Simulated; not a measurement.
# Al2Te3: a trial structure relaxed, part 3 of 3

Where does Al2Te3 go from the start given, structure listed in a database for this formula (Cc, No. 9)?

DFT r2SCAN, scalar-relativistic, plane waves, PAW. The steps go on from the part before.

## Step 4: Changing settings: chi_scale 0.3

File input.yaml:

```yaml
crystal:
  lattice:
    - [6.4192517517, -3.6776613327, 0.0007234597]
    - [6.4192517517, 3.6776613327, 0.0007234597]
    - [-4.0975242175, 0.0, 6.929594345]
  atoms:
    - { symbol: Al, position: [0.9869997634, 0.1775121922, 0.5040514906] }
    - { symbol: Al, position: [0.6780384897, 0.8081824082, 0.494778629] }
    - { symbol: Al, position: [0.1775121922, 0.9869997634, 0.0040514906] }
    - { symbol: Al, position: [0.8081824082, 0.6780384897, 0.994778629] }
    - { symbol: Te, position: [0.1326690469, 0.3001185998, 0.8886041195] }
    - { symbol: Te, position: [0.7816291345, 0.9783108686, 0.8793005627] }
    - { symbol: Te, position: [0.4497037714, 0.6234317255, 0.8583151982] }
    - { symbol: Te, position: [0.3001185998, 0.1326690469, 0.3886041195] }
    - { symbol: Te, position: [0.9783108686, 0.7816291345, 0.3793005627] }
    - { symbol: Te, position: [0.6234317255, 0.4497037714, 0.3583151982] }
basis:
  ecutwfc: 500
kpoints:
  mp_grid: { grid: [6, 6, 4] }
hamiltonian:
  xc: r2scan
scf:
  occupations: { method: gaussian, width: 0.02 }
  initial_density: { chi_scale: 0.3 }
output:
  forces: true
  eigenvalues: true
  stress: true
```

Launch:

```
> dft run input.yaml --threads 4 --pin off --max-ram 8192MiB --backend cpu --events-out ev --progress --plain --runs-dir out
```

Output, cut to the lines that bear on the results:

```text
Warning: RAYON_NUM_THREADS=4 ignored (pool sized by the plan → 4); use --threads N
[...]
Pseudopotentials: kind: paw
Pseudopotential: Al, paw, valence charge 3, recommended cutoff 500 eV (meta_gga), Al.paw
Pseudopotential: Te, paw, valence charge 16, recommended cutoff 500 eV (meta_gga), Te.paw
Functional definition: r2SCAN
[...]
Crystal: 10 atoms, lattice volume = 327.207 Å³
[...]
  atom   5  Te    -0.00137945     0.00196275     0.00007200
  atom   6  Te    -0.00018769     0.00065776    -0.00102068
  atom   7  Te     0.00246885    -0.00007932    -0.00201689
  atom   8  Te    -0.00137945    -0.00196275     0.00007200
[...]
--- Stress (GPa, compression-positive) ---
       -0.008820      -0.000000      -0.000281
       -0.000000       0.008392      -0.000000
       -0.000276      -0.000000       0.001896
  P = ⅓ Tr σ = 0.0005 GPa (0.005 kbar)
--- Band table (eV; the first three rows and the last of 47) ---
[...]
```

It took 61 s on 4 threads of Arm Neoverse V1, shared host; peak memory 1.8 GiB.

| run | ending | energy change | pressure (GPa) | gap (eV) | force (eV/Å) | cycles | time |
| --- | --- | --- | --- | --- | --- | --- | --- |
| step 3 | converged | 0 | 0.0 | 1.81 | 0.00 | - | 4.4 min |
| variant | converged | 0.0 meV/atom | 0.0 | 1.81 | 0.00 | 8 | 61 s |

With the changed start the energy agrees within 0.5 meV/atom.

## Step 5: Results

The summary covers parts 1 to 3. Changes of volume or cell count from the first structure of part 1.

Formation energies count from the elements, computed with the same settings in runs not shown here.

| quantity | value |
| --- | --- |
| cell (conventional) | a = 12.839 Å, b = 7.355 Å, c = 8.050 Å, α = 90.00°, β = 120.59°, γ = 90.00° |
| space group | Cc (No. 9) |
| volume | 32.72 Å³/atom |
| gap on the mesh | 1.81 eV |
| formation energy from the elements | -0.547 eV/atom |

**Reading.** The space group stayed Cc, and from the first guess the volume went from 32.75 to 32.72 Å³/atom. With -0.55 eV/atom it lies under the elements, which doesn't yet make it stable against other compounds of them. These runs have no spin-orbit coupling; with Te it would split and shift bands.

These are semilocal Kohn-Sham gaps, which aren't the measured quantity. Such gaps usually fall short of the measured ones; spin-orbit coupling, left out here, narrows gaps with Te, so the two errors partly cancel.
